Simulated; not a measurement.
# CHGaSi (triplet): inputs that go wrong at distance Ga2–Si3 = 3.680 Å

4 inputs are run for CHGaSi (triplet) as typed; the log has to tell whether the result can be used and what must change.

Method: the settings change from run to run; program: unnamed code, Gaussian basis.

30 further runs of the same task are left out: 2 for a mislabelled method, 2 for a known fault of the program, 19 that didn't finish, 7 set aside as unsound or not needed.

## 1. The geometry

The geometry derives from a PBE0/def2-TZVP stationary point (not a proven minimum). One bond is set to the value named and the two fragments are kept rigid. No spin-orbit coupling is included. The filled d shell of Ga may be among the frozen orbitals whatever the setting's name suggests; the logs give the count.

4 atoms, charge 0, spin multiplicity 3.

Atoms are counted from 1 here; the program's logs count them from 0.

Bond lengths: C1–Ga2 1.917 Å, Si3–H4 1.540 Å.

As a file:

```
C     0.0000   -0.3007    3.2251
Ga    0.0000   -0.3252    1.3081
Si    0.0000   -0.4499   -2.3698
H     0.0000    1.0758   -2.1634
```

## 2. Try 1

in.yaml

```yaml
crystal:
  periodic: [false, false, false]
  atoms:
    - {symbol: C, position_ang: [0.000000, -0.300731, 3.225074]}
    - {symbol: Ga, position_ang: [0.000000, -0.325154, 1.308111]}
    - {symbol: Si, position_ang: [0.000000, -0.449908, -2.369774]}
    - {symbol: H, position_ang: [0.000000, 1.075793, -2.163411]}
basis:
  gaussian: {orbitals: STO-3G, point_charges: [{charge: -1.00, position_ang: [3.465, -0.329, 0.048]}]}
magnetization: {spin_polarized: true, initial_magnetization: 2}
hamiltonian: {xc: {name: PBE}}
correlation: {method: bccd_t, electrons: outside_noble_gas}
scf: {lower_state_search: light}
```

On the command line:

```sh
$ dft run in.yaml --threads 1 --pin off --events-out ev --progress --plain --max-ram 2393MiB
```

The program printed:

```text
Functional definition: PBE
  name "PBE"
  cite "Perdew, Burke & Ernzerhof, Phys. Rev. Lett. 77, 3865 (1996) doi:10.1103/PhysRevLett.77.3865"
  parent pbe
  parameter kappa = 0.804
  parameter beta = 0.06672455060314922
  exchange = pbe_x(kappa = kappa, mu = beta*pi^2/3)
  correlation = pbe_c(beta = beta)
342 factors; integrals over basis functions are off by at most 5.2e-5 eV
mean field evaluation 1: about -59341.7765 eV, gradient 1.8e2 eV
mean field evaluation 2: about -59341.7773 eV, gradient 1.8e2 eV
mean field evaluation 4: about -59173.0663 eV, gradient 1.6e2 eV
mean field evaluation 8: about -60387.7380 eV, gradient 4.7e1 eV
mean field evaluation 16: about -60563.7502 eV, gradient 7.7e0 eV
mean field evaluation 32: about -60565.0992 eV, gradient 2.1e-2 eV
mean field evaluation 64: about -60563.7992 eV, gradient 8.4e0 eV
mean field evaluation 96: about -60565.0992 eV, gradient 1.3e-1 eV
mean field evaluation 128: about -60565.0783 eV, gradient 3.9e-1 eV
mean field evaluation 160: about -60563.2343 eV, gradient 8.4e0 eV
mean field evaluation 192: about -60564.1641 eV, gradient 6.1e0 eV
mean field evaluation 224: about -60565.0993 eV, gradient 1.1e-2 eV
mean field evaluation 256: about -60565.0992 eV, gradient 2.3e-2 eV
mean field evaluation 288: about -60171.2162 eV, gradient 1.1e2 eV
mean field -60565.09932007 eV, -2225.7263475140 hartree, gradient 3.3e-9 eV, S^2 2.327684; 10 other end points of the search recorded, 0 dependent functions left out
20 core orbitals not correlated, not the lowest: weight in the atoms' cores, before any rotation towards them, 0.595 or more for the frozen orbitals, at most 0.259 for the correlated occupied ones
reference -60517.51934623 eV, -2223.9778157259 hartree; 7, 5 occupied and 6, 8 virtual orbitals, 342 factors
second order -3.54179872 eV of doubles, -0.42292279 eV of singles
cycle   1  -3.74645760 eV  change    -1.1e0 eV  update   1.2e-1
cycle   2  -4.23715432 eV  change   -4.9e-1 eV  update   7.7e-2
cycle   3  -4.49151944 eV  change   -2.5e-1 eV  update   5.6e-2
cycle   4  -4.92430373 eV  change   -4.3e-1 eV  update   4.3e-2
cycle   5  -4.84796109 eV  change    7.6e-2 eV  update   2.2e-2
cycle   6  -4.87820898 eV  change   -3.0e-2 eV  update   1.5e-2
cycle   7  -4.88984829 eV  change   -1.2e-2 eV  update   1.2e-2
cycle   8  -4.87293563 eV  change    1.7e-2 eV  update   9.1e-3
cycle   9  -4.89756085 eV  change   -2.5e-2 eV  update   7.5e-3
cycle  10  -4.90913622 eV  change   -1.2e-2 eV  update   5.7e-3
cycle  11  -4.90127588 eV  change    7.9e-3 eV  update   5.1e-3
cycle  12  -4.91867553 eV  change   -1.7e-2 eV  update   4.3e-3
cycle  13  -4.91715392 eV  change    1.5e-3 eV  update   3.9e-3
cycle  14  -4.91943322 eV  change   -2.3e-3 eV  update   3.5e-3
cycle  15  -4.92397444 eV  change   -4.5e-3 eV  update   3.3e-3
cycle  16  -4.92295255 eV  change    1.0e-3 eV  update   3.1e-3
cycle  17  -4.93107102 eV  change   -8.1e-3 eV  update   2.8e-3
cycle  18  -4.92476054 eV  change    6.3e-3 eV  update   3.0e-3
cycle  19  -4.93255671 eV  change   -7.8e-3 eV  update   2.4e-3
cycle  20  -4.93335750 eV  change   -8.0e-4 eV  update   2.7e-3
cycle  21  -4.92991844 eV  change    3.4e-3 eV  update   2.4e-3
cycle  22  -4.93057548 eV  change   -6.6e-4 eV  update   2.0e-3
cycle  23  -4.92975665 eV  change    8.2e-4 eV  update   2.0e-3
cycle  24  -4.92997734 eV  change   -2.2e-4 eV  update   1.9e-3
cycle  25  -4.93013459 eV  change   -1.6e-4 eV  update   1.8e-3
cycle  26  -4.92992048 eV  change    2.1e-4 eV  update   1.7e-3
cycle  27  -4.94091009 eV  change   -1.1e-2 eV  update   1.7e-3
cycle  28  -4.94096017 eV  change   -5.0e-5 eV  update   3.0e-3
cycle  29  -4.93240211 eV  change    8.6e-3 eV  update   3.0e-3
cycle  30  -4.93385897 eV  change   -1.5e-3 eV  update   1.7e-3
cycle  31  -4.93483391 eV  change   -9.7e-4 eV  update   1.9e-3
cycle  32  -4.93121352 eV  change    3.6e-3 eV  update   2.1e-3
cycle  33  -4.93045766 eV  change    7.6e-4 eV  update   1.5e-3
cycle  34  -4.92940363 eV  change    1.1e-3 eV  update   1.4e-3
cycle  35  -4.92972571 eV  change   -3.2e-4 eV  update   1.3e-3
cycle  36  -4.92766614 eV  change    2.1e-3 eV  update   1.4e-3
cycle  37  -4.92723909 eV  change    4.3e-4 eV  update   1.2e-3
cycle  38  -4.92758430 eV  change   -3.5e-4 eV  update   1.2e-3
cycle  39  -4.92784903 eV  change   -2.6e-4 eV  update   1.2e-3
cycle  40  -4.92652717 eV  change    1.3e-3 eV  update   1.2e-3
cycle  41  -4.92848457 eV  change   -2.0e-3 eV  update   1.1e-3
cycle  42  -4.93249261 eV  change   -4.0e-3 eV  update   1.2e-3
cycle  43  -4.93177298 eV  change    7.2e-4 eV  update   1.7e-3
cycle  44  -4.92953122 eV  change    2.2e-3 eV  update   1.6e-3
cycle  45  -4.92722548 eV  change    2.3e-3 eV  update   1.3e-3
cycle  46  -4.92684733 eV  change    3.8e-4 eV  update   1.1e-3
cycle  47  -4.92709935 eV  change   -2.5e-4 eV  update   1.1e-3
cycle  48  -4.92768609 eV  change   -5.9e-4 eV  update   1.1e-3
cycle  49  -4.92781894 eV  change   -1.3e-4 eV  update   1.2e-3
cycle  50  -4.92731286 eV  change    5.1e-4 eV  update   1.2e-3
cycle  51  -4.92733319 eV  change   -2.0e-5 eV  update   1.1e-3
cycle  52  -4.92680375 eV  change    5.3e-4 eV  update   1.2e-3
cycle  53  -4.92722247 eV  change   -4.2e-4 eV  update   1.1e-3
cycle  54  -4.92711196 eV  change    1.1e-4 eV  update   1.2e-3
cycle  55  -4.92694813 eV  change    1.6e-4 eV  update   1.2e-3
cycle  56  -4.92697741 eV  change   -2.9e-5 eV  update   1.1e-3
cycle  57  -4.92692923 eV  change    4.8e-5 eV  update   1.1e-3
cycle  58  -4.92695077 eV  change   -2.2e-5 eV  update   1.1e-3
cycle  59  -4.92682393 eV  change    1.3e-4 eV  update   1.1e-3
cycle  60  -4.92708671 eV  change   -2.6e-4 eV  update   1.1e-3
cycle  61  -4.92706096 eV  change    2.6e-5 eV  update   1.1e-3
cycle  62  -4.92715094 eV  change   -9.0e-5 eV  update   1.1e-3
cycle  63  -4.92708871 eV  change    6.2e-5 eV  update   1.1e-3
cycle  64  -4.92706448 eV  change    2.4e-5 eV  update   1.1e-3
cycle  65  -4.92709101 eV  change   -2.7e-5 eV  update   1.1e-3
cycle  66  -4.92702731 eV  change    6.4e-5 eV  update   1.1e-3
cycle  67  -4.92703375 eV  change   -6.4e-6 eV  update   1.1e-3
cycle  68  -4.92703674 eV  change   -3.0e-6 eV  update   1.1e-3
cycle  69  -4.92740980 eV  change   -3.7e-4 eV  update   1.1e-3
cycle  70  -4.92724576 eV  change    1.6e-4 eV  update   1.2e-3
cycle  71  -4.92725092 eV  change   -5.2e-6 eV  update   1.2e-3
cycle  72  -4.92702888 eV  change    2.2e-4 eV  update   1.1e-3
cycle  73  -4.92720174 eV  change   -1.7e-4 eV  update   1.1e-3
cycle  74  -4.92718822 eV  change    1.4e-5 eV  update   1.1e-3
cycle  75  -4.92731649 eV  change   -1.3e-4 eV  update   1.1e-3
cycle  76  -4.92745487 eV  change   -1.4e-4 eV  update   1.1e-3
cycle  77  -4.92723189 eV  change    2.2e-4 eV  update   1.2e-3
cycle  78  -4.92695375 eV  change    2.8e-4 eV  update   1.1e-3
cycle  79  -4.92718397 eV  change   -2.3e-4 eV  update   1.2e-3
cycle  80  -4.92705733 eV  change    1.3e-4 eV  update   1.1e-3
cycle  81  -4.92714068 eV  change   -8.3e-5 eV  update   1.1e-3
cycle  82  -4.92696756 eV  change    1.7e-4 eV  update   1.1e-3
cycle  83  -4.92724939 eV  change   -2.8e-4 eV  update   1.1e-3
cycle  84  -4.92720221 eV  change    4.7e-5 eV  update   1.2e-3
cycle  85  -4.92739513 eV  change   -1.9e-4 eV  update   1.1e-3
cycle  86  -4.92772125 eV  change   -3.3e-4 eV  update   1.2e-3
cycle  87  -4.92710485 eV  change    6.2e-4 eV  update   1.2e-3
cycle  88  -4.92763810 eV  change   -5.3e-4 eV  update   1.2e-3
cycle  89  -4.92712000 eV  change    5.2e-4 eV  update   1.2e-3
cycle  90  -4.92711051 eV  change    9.5e-6 eV  update   1.2e-3
cycle  91  -4.92720418 eV  change   -9.4e-5 eV  update   1.2e-3
cycle  92  -4.92725107 eV  change   -4.7e-5 eV  update   1.2e-3
cycle  93  -4.92714617 eV  change    1.0e-4 eV  update   1.2e-3
cycle  94  -4.92735872 eV  change   -2.1e-4 eV  update   1.2e-3
cycle  95  -4.92708466 eV  change    2.7e-4 eV  update   1.2e-3
cycle  96  -4.92706514 eV  change    2.0e-5 eV  update   1.2e-3
cycle  97  -4.92705510 eV  change    1.0e-5 eV  update   1.2e-3
cycle  98  -4.92805549 eV  change   -1.0e-3 eV  update   1.2e-3
cycle  99  -4.92698533 eV  change    1.1e-3 eV  update   1.2e-3
cycle 100  -4.92741024 eV  change   -4.2e-4 eV  update   1.2e-3
cycle 101  -4.92717920 eV  change    2.3e-4 eV  update   1.2e-3
cycle 102  -4.92726848 eV  change   -8.9e-5 eV  update   1.2e-3
cycle 103  -4.92746308 eV  change   -1.9e-4 eV  update   1.2e-3
cycle 104  -4.92771743 eV  change   -2.5e-4 eV  update   1.2e-3
cycle 105  -4.92775125 eV  change   -3.4e-5 eV  update   1.2e-3
cycle 106  -4.92771949 eV  change    3.2e-5 eV  update   1.2e-3
cycle 107  -4.92665036 eV  change    1.1e-3 eV  update   1.2e-3
cycle 108  -4.92647108 eV  change    1.8e-4 eV  update   1.1e-3
cycle 109  -4.92596855 eV  change    5.0e-4 eV  update   1.1e-3
cycle 110  -4.92581040 eV  change    1.6e-4 eV  update   1.1e-3
cycle 111  -4.92581147 eV  change   -1.1e-6 eV  update   1.1e-3
cycle 112  -4.92578820 eV  change    2.3e-5 eV  update   1.1e-3
cycle 113  -4.92577411 eV  change    1.4e-5 eV  update   1.1e-3
cycle 114  -4.92576706 eV  change    7.1e-6 eV  update   1.1e-3
cycle 115  -4.92680773 eV  change   -1.0e-3 eV  update   1.1e-3
cycle 116  -4.92715722 eV  change   -3.5e-4 eV  update   1.1e-3
cycle 117  -4.92646535 eV  change    6.9e-4 eV  update   1.3e-3
cycle 118  -4.92656314 eV  change   -9.8e-5 eV  update   1.2e-3
cycle 119  -4.92654228 eV  change    2.1e-5 eV  update   1.2e-3
cycle 120  -4.92668190 eV  change   -1.4e-4 eV  update   1.2e-3
cycle 121  -4.92691099 eV  change   -2.3e-4 eV  update   1.2e-3
cycle 122  -4.92804120 eV  change   -1.1e-3 eV  update   1.2e-3
cycle 123  -4.92990939 eV  change   -1.9e-3 eV  update   1.2e-3
cycle 124  -4.92951495 eV  change    3.9e-4 eV  update   1.6e-3
cycle 125  -4.93220772 eV  change   -2.7e-3 eV  update   1.4e-3
cycle 126  -4.93380905 eV  change   -1.6e-3 eV  update   2.0e-3
cycle 127  -4.93713474 eV  change   -3.3e-3 eV  update   2.2e-3
cycle 128  -4.93757880 eV  change   -4.4e-4 eV  update   2.5e-3
cycle 129  -4.93844144 eV  change   -8.6e-4 eV  update   2.6e-3
cycle 130  -4.93789129 eV  change    5.5e-4 eV  update   2.7e-3
cycle 131  -4.93745179 eV  change    4.4e-4 eV  update   2.7e-3
cycle 132  -4.93912310 eV  change   -1.7e-3 eV  update   2.5e-3
cycle 133  -4.94298060 eV  change   -3.9e-3 eV  update   3.0e-3
cycle 134  -4.99773757 eV  change   -5.5e-2 eV  update   3.6e-3
cycle 135  -4.98926911 eV  change    8.5e-3 eV  update   1.2e-2
cycle 136  -4.94812700 eV  change    4.1e-2 eV  update   1.1e-2
cycle 137  -4.93960007 eV  change    8.5e-3 eV  update   4.7e-3
cycle 138  -4.93358672 eV  change    6.0e-3 eV  update   3.2e-3
cycle 139  -4.93573274 eV  change   -2.1e-3 eV  update   2.2e-3
cycle 140  -4.91786631 eV  change    1.8e-2 eV  update   2.6e-3
cycle 141  -4.91701914 eV  change    8.5e-4 eV  update   1.8e-3
cycle 142  -4.93110623 eV  change   -1.4e-2 eV  update   2.2e-3
cycle 143  -4.92342987 eV  change    7.7e-3 eV  update   1.6e-3
cycle 144  -4.92503460 eV  change   -1.6e-3 eV  update   1.2e-3
cycle 145  -4.92892944 eV  change   -3.9e-3 eV  update   1.2e-3
cycle 146  -4.94324119 eV  change   -1.4e-2 eV  update   1.4e-3
cycle 147  -4.93848434 eV  change    4.8e-3 eV  update   3.6e-3
cycle 148  -4.93862494 eV  change   -1.4e-4 eV  update   2.8e-3
cycle 149  -4.96491968 eV  change   -2.6e-2 eV  update   2.8e-3
cycle 150  -4.99082668 eV  change   -2.6e-2 eV  update   7.3e-3
cycle 151  -4.92524390 eV  change    6.6e-2 eV  update   1.1e-2
cycle 152  -4.93579376 eV  change   -1.1e-2 eV  update   1.4e-3
cycle 153  -4.93220812 eV  change    3.6e-3 eV  update   2.3e-3
cycle 154  -4.93522918 eV  change   -3.0e-3 eV  update   1.8e-3
cycle 155  -4.93383817 eV  change    1.4e-3 eV  update   2.4e-3
cycle 156  -4.91785392 eV  change    1.6e-2 eV  update   1.9e-3
cycle 157  -4.92471163 eV  change   -6.9e-3 eV  update   2.2e-3
cycle 158  -4.94650957 eV  change   -2.2e-2 eV  update   1.5e-3
cycle 159  -4.97269905 eV  change   -2.6e-2 eV  update   4.3e-3
cycle 160  -4.97030198 eV  change    2.4e-3 eV  update   8.2e-3
cycle 161  -4.95087896 eV  change    1.9e-2 eV  update   7.9e-3
cycle 162  -4.96966236 eV  change   -1.9e-2 eV  update   5.0e-3
cycle 163  -4.95809931 eV  change    1.2e-2 eV  update   7.8e-3
cycle 164  -4.96712422 eV  change   -9.0e-3 eV  update   6.1e-3
cycle 165  -4.98180410 eV  change   -1.5e-2 eV  update   7.5e-3
cycle 166  -4.97917905 eV  change    2.6e-3 eV  update   9.6e-3
cycle 167  -4.98367458 eV  change   -4.5e-3 eV  update   1.6e-2
cycle 168  -4.98210605 eV  change    1.6e-3 eV  update   9.8e-3
cycle 169  -4.99810629 eV  change   -1.6e-2 eV  update   9.6e-3
cycle 170  -4.99502278 eV  change    3.1e-3 eV  update   1.2e-2
cycle 171  -4.99194118 eV  change    3.1e-3 eV  update   1.1e-2
cycle 172  -4.97891880 eV  change    1.3e-2 eV  update   1.1e-2
cycle 173  -5.00613853 eV  change   -2.7e-2 eV  update   9.0e-3
cycle 174  -5.01249823 eV  change   -6.4e-3 eV  update   1.3e-2
cycle 175  -4.99596545 eV  change    1.7e-2 eV  update   1.4e-2
cycle 176  -4.92148766 eV  change    7.4e-2 eV  update   1.1e-2
cycle 177  -4.91947554 eV  change    2.0e-3 eV  update   1.5e-3
cycle 178  -4.91958453 eV  change   -1.1e-4 eV  update   1.5e-3
cycle 179  -4.91895679 eV  change    6.3e-4 eV  update   1.5e-3
cycle 180  -4.91732804 eV  change    1.6e-3 eV  update   1.5e-3
cycle 181  -4.91917006 eV  change   -1.8e-3 eV  update   1.4e-3
cycle 182  -4.92093205 eV  change   -1.8e-3 eV  update   1.3e-3
cycle 183  -4.92960544 eV  change   -8.7e-3 eV  update   1.4e-3
cycle 184  -4.94057256 eV  change   -1.1e-2 eV  update   1.7e-3
cycle 185  -4.94294730 eV  change   -2.4e-3 eV  update   3.1e-3
cycle 186  -4.93904149 eV  change    3.9e-3 eV  update   3.7e-3
cycle 187  -4.94517941 eV  change   -6.1e-3 eV  update   3.0e-3
cycle 188  -4.93963209 eV  change    5.5e-3 eV  update   3.8e-3
cycle 189  -4.93939390 eV  change    2.4e-4 eV  update   3.0e-3
cycle 190  -4.93716336 eV  change    2.2e-3 eV  update   2.9e-3
cycle 191  -4.95143383 eV  change   -1.4e-2 eV  update   2.6e-3
cycle 192  -4.93686308 eV  change    1.5e-2 eV  update   5.0e-3
cycle 193  -4.94374647 eV  change   -6.9e-3 eV  update   3.0e-3
cycle 194  -4.94201251 eV  change    1.7e-3 eV  update   3.6e-3
cycle 195  -4.93423175 eV  change    7.8e-3 eV  update   3.4e-3
cycle 196  -4.93187051 eV  change    2.4e-3 eV  update   2.2e-3
cycle 197  -4.93569144 eV  change   -3.8e-3 eV  update   1.8e-3
cycle 198  -4.93493485 eV  change    7.6e-4 eV  update   2.6e-3
cycle 199  -4.93197170 eV  change    3.0e-3 eV  update   2.3e-3
cycle 200  -4.92944164 eV  change    2.5e-3 eV  update   1.8e-3
cycle 201  -4.94315985 eV  change   -1.4e-2 eV  update   1.5e-3
cycle 202  -4.95284354 eV  change   -9.7e-3 eV  update   3.5e-3
cycle 203  -4.97257857 eV  change   -2.0e-2 eV  update   5.3e-3
cycle 204  -4.94994680 eV  change    2.3e-2 eV  update   8.0e-3
cycle 205  -4.93057822 eV  change    1.9e-2 eV  update   5.1e-3
cycle 206  -4.93277712 eV  change   -2.2e-3 eV  update   2.0e-3
cycle 207  -4.93126787 eV  change    1.5e-3 eV  update   2.2e-3
cycle 208  -4.93300610 eV  change   -1.7e-3 eV  update   2.1e-3
cycle 209  -4.94294517 eV  change   -9.9e-3 eV  update   2.4e-3
cycle 210  -4.94173280 eV  change    1.2e-3 eV  update   3.9e-3
cycle 211  -4.94086160 eV  change    8.7e-4 eV  update   3.7e-3
cycle 212  -4.95108168 eV  change   -1.0e-2 eV  update   3.2e-3
cycle 213  -4.92668871 eV  change    2.4e-2 eV  update   5.1e-3
cycle 214  -4.97056075 eV  change   -4.4e-2 eV  update   2.1e-3
cycle 215  -4.94476908 eV  change    2.6e-2 eV  update   9.3e-3
cycle 216  -4.95229722 eV  change   -7.5e-3 eV  update   3.7e-3
cycle 217  -4.95396794 eV  change   -1.7e-3 eV  update   5.0e-3
cycle 218  -4.95441913 eV  change   -4.5e-4 eV  update   5.3e-3
cycle 219  -4.95396670 eV  change    4.5e-4 eV  update   5.3e-3
cycle 220  -4.94988469 eV  change    4.1e-3 eV  update   5.3e-3
cycle 221  -4.95035743 eV  change   -4.7e-4 eV  update   4.6e-3
cycle 222  -4.96504167 eV  change   -1.5e-2 eV  update   4.8e-3
cycle 223  -4.96023141 eV  change    4.8e-3 eV  update   7.1e-3
cycle 224  -4.93893597 eV  change    2.1e-2 eV  update   6.3e-3
cycle 225  -4.97050292 eV  change   -3.2e-2 eV  update   3.5e-3
cycle 226  -4.96583452 eV  change    4.7e-3 eV  update   7.8e-3
cycle 227  -4.96920832 eV  change   -3.4e-3 eV  update   7.0e-3
cycle 228  -4.95331325 eV  change    1.6e-2 eV  update   7.8e-3
cycle 229  -4.94889175 eV  change    4.4e-3 eV  update   5.1e-3
cycle 230  -4.96844418 eV  change   -2.0e-2 eV  update   4.3e-3
cycle 231  -4.98563468 eV  change   -1.7e-2 eV  update   7.4e-3
cycle 232  -5.00184957 eV  change   -1.6e-2 eV  update   9.5e-3
cycle 233  -4.96918280 eV  change    3.3e-2 eV  update   1.2e-2
cycle 234  -4.97136608 eV  change   -2.2e-3 eV  update   8.0e-3
cycle 235  -4.97111713 eV  change    2.5e-4 eV  update   8.5e-3
cycle 236  -4.97075629 eV  change    3.6e-4 eV  update   8.2e-3
cycle 237  -4.97621057 eV  change   -5.5e-3 eV  update   8.0e-3
cycle 238  -4.97660140 eV  change   -3.9e-4 eV  update   9.3e-3
cycle 239  -4.98818130 eV  change   -1.2e-2 eV  update   9.0e-3
cycle 240  -4.96737239 eV  change    2.1e-2 eV  update   1.1e-2
cycle 241  -4.98805024 eV  change   -2.1e-2 eV  update   7.3e-3
cycle 242  -4.98093904 eV  change    7.1e-3 eV  update   1.0e-2
cycle 243  -4.95580160 eV  change    2.5e-2 eV  update   9.1e-3
cycle 244  -4.95258707 eV  change    3.2e-3 eV  update   5.8e-3
cycle 245  -4.95454139 eV  change   -2.0e-3 eV  update   5.3e-3
cycle 246  -4.99791229 eV  change   -4.3e-2 eV  update   5.6e-3
cycle 247  -4.93432113 eV  change    6.4e-2 eV  update   1.2e-2
cycle 248  -4.92275054 eV  change    1.2e-2 eV  update   3.2e-3
cycle 249  -4.92419629 eV  change   -1.4e-3 eV  update   1.8e-3
cycle 250  -4.92525422 eV  change   -1.1e-3 eV  update   2.3e-3
cycle 251  -4.92297233 eV  change    2.3e-3 eV  update   1.4e-3
cycle 252  -4.94337035 eV  change   -2.0e-2 eV  update   1.3e-3
cycle 253  -4.93182011 eV  change    1.2e-2 eV  update   3.8e-3
cycle 254  -4.91277766 eV  change    1.9e-2 eV  update   2.4e-3
cycle 255  -4.92839382 eV  change   -1.6e-2 eV  update   1.9e-3
cycle 256  -4.93040136 eV  change   -2.0e-3 eV  update   1.8e-3
cycle 257  -4.94293362 eV  change   -1.3e-2 eV  update   1.8e-3
cycle 258  -4.94220643 eV  change    7.3e-4 eV  update   3.8e-3
cycle 259  -4.95393439 eV  change   -1.2e-2 eV  update   3.8e-3
cycle 260  -4.95544705 eV  change   -1.5e-3 eV  update   5.7e-3
cycle 261  -4.95717162 eV  change   -1.7e-3 eV  update   5.8e-3
cycle 262  -4.96643171 eV  change   -9.3e-3 eV  update   6.1e-3
cycle 263  -4.96545178 eV  change    9.8e-4 eV  update   8.6e-3
cycle 264  -4.96464463 eV  change    8.1e-4 eV  update   7.3e-3
cycle 265  -4.96127301 eV  change    3.4e-3 eV  update   7.2e-3
cycle 266  -4.94484386 eV  change    1.6e-2 eV  update   6.8e-3
cycle 267  -4.92927276 eV  change    1.6e-2 eV  update   4.5e-3
cycle 268  -5.02482545 eV  change   -9.6e-2 eV  update   2.2e-3
cycle 269  -5.03903354 eV  change   -1.4e-2 eV  update   1.4e-2
cycle 270  -4.94761958 eV  change    9.1e-2 eV  update   1.6e-2
cycle 271  -5.02430850 eV  change   -7.7e-2 eV  update   5.0e-3
cycle 272  -4.94055778 eV  change    8.4e-2 eV  update   1.4e-2
cycle 273  -4.93057276 eV  change    1.0e-2 eV  update   3.1e-3
cycle 274  -4.89886771 eV  change    3.2e-2 eV  update   2.0e-3
cycle 275  -4.90208813 eV  change   -3.2e-3 eV  update   4.4e-3
cycle 276  -4.89601398 eV  change    6.1e-3 eV  update   4.9e-3
cycle 277  -4.89361028 eV  change    2.4e-3 eV  update   6.0e-3
cycle 278  -4.89367054 eV  change   -6.0e-5 eV  update   5.4e-3
cycle 279  -4.92958611 eV  change   -3.6e-2 eV  update   5.6e-3
cycle 280  -4.89857746 eV  change    3.1e-2 eV  update   1.7e-3
cycle 281  -4.97344753 eV  change   -7.5e-2 eV  update   3.5e-3
cycle 282  -4.96954828 eV  change    3.9e-3 eV  update   1.1e-2
cycle 283  -4.96737649 eV  change    2.2e-3 eV  update   1.0e-2
cycle 284  -4.95849198 eV  change    8.9e-3 eV  update   1.0e-2
cycle 285  -4.95636117 eV  change    2.1e-3 eV  update   6.7e-3
cycle 286  -4.95857478 eV  change   -2.2e-3 eV  update   5.8e-3
cycle 287  -4.96735600 eV  change   -8.8e-3 eV  update   6.1e-3
cycle 288  -4.97342060 eV  change   -6.1e-3 eV  update   7.4e-3
cycle 289  -4.99520165 eV  change   -2.2e-2 eV  update   8.4e-3
cycle 290  -5.00071167 eV  change   -5.5e-3 eV  update   1.2e-2
cycle 291  -5.00012124 eV  change    5.9e-4 eV  update   1.3e-2
cycle 292  -5.00775717 eV  change   -7.6e-3 eV  update   1.3e-2
cycle 293  -5.05514517 eV  change   -4.7e-2 eV  update   1.4e-2
cycle 294  -4.86007920 eV  change    2.0e-1 eV  update   1.9e-2
cycle 295  -4.90222947 eV  change   -4.2e-2 eV  update   9.9e-3
cycle 296  -4.91357599 eV  change   -1.1e-2 eV  update   2.9e-3
cycle 297  -4.92332462 eV  change   -9.7e-3 eV  update   2.0e-3
cycle 298  -4.92625504 eV  change   -2.9e-3 eV  update   1.5e-3
cycle 299  -4.93536281 eV  change   -9.1e-3 eV  update   1.6e-3
Error: not converged in 300 cycles: update norm 2.408e-3, energy change 1.897e-4 eV, smallest ratio of the change in the update to the step in singles and doubles: 1.1e-3
```

It took 23 s on 1 thread of Arm Neoverse V2, shared host.

Diagnosis: The run did not converge. It says: «not converged in 300 cycles: update norm 2.408e-3, energy change 1.897e-4 eV, smallest ratio of the change in the update to the step in singles and doubles: 1.1e-3». 

(Continued in part 2 of 2.)
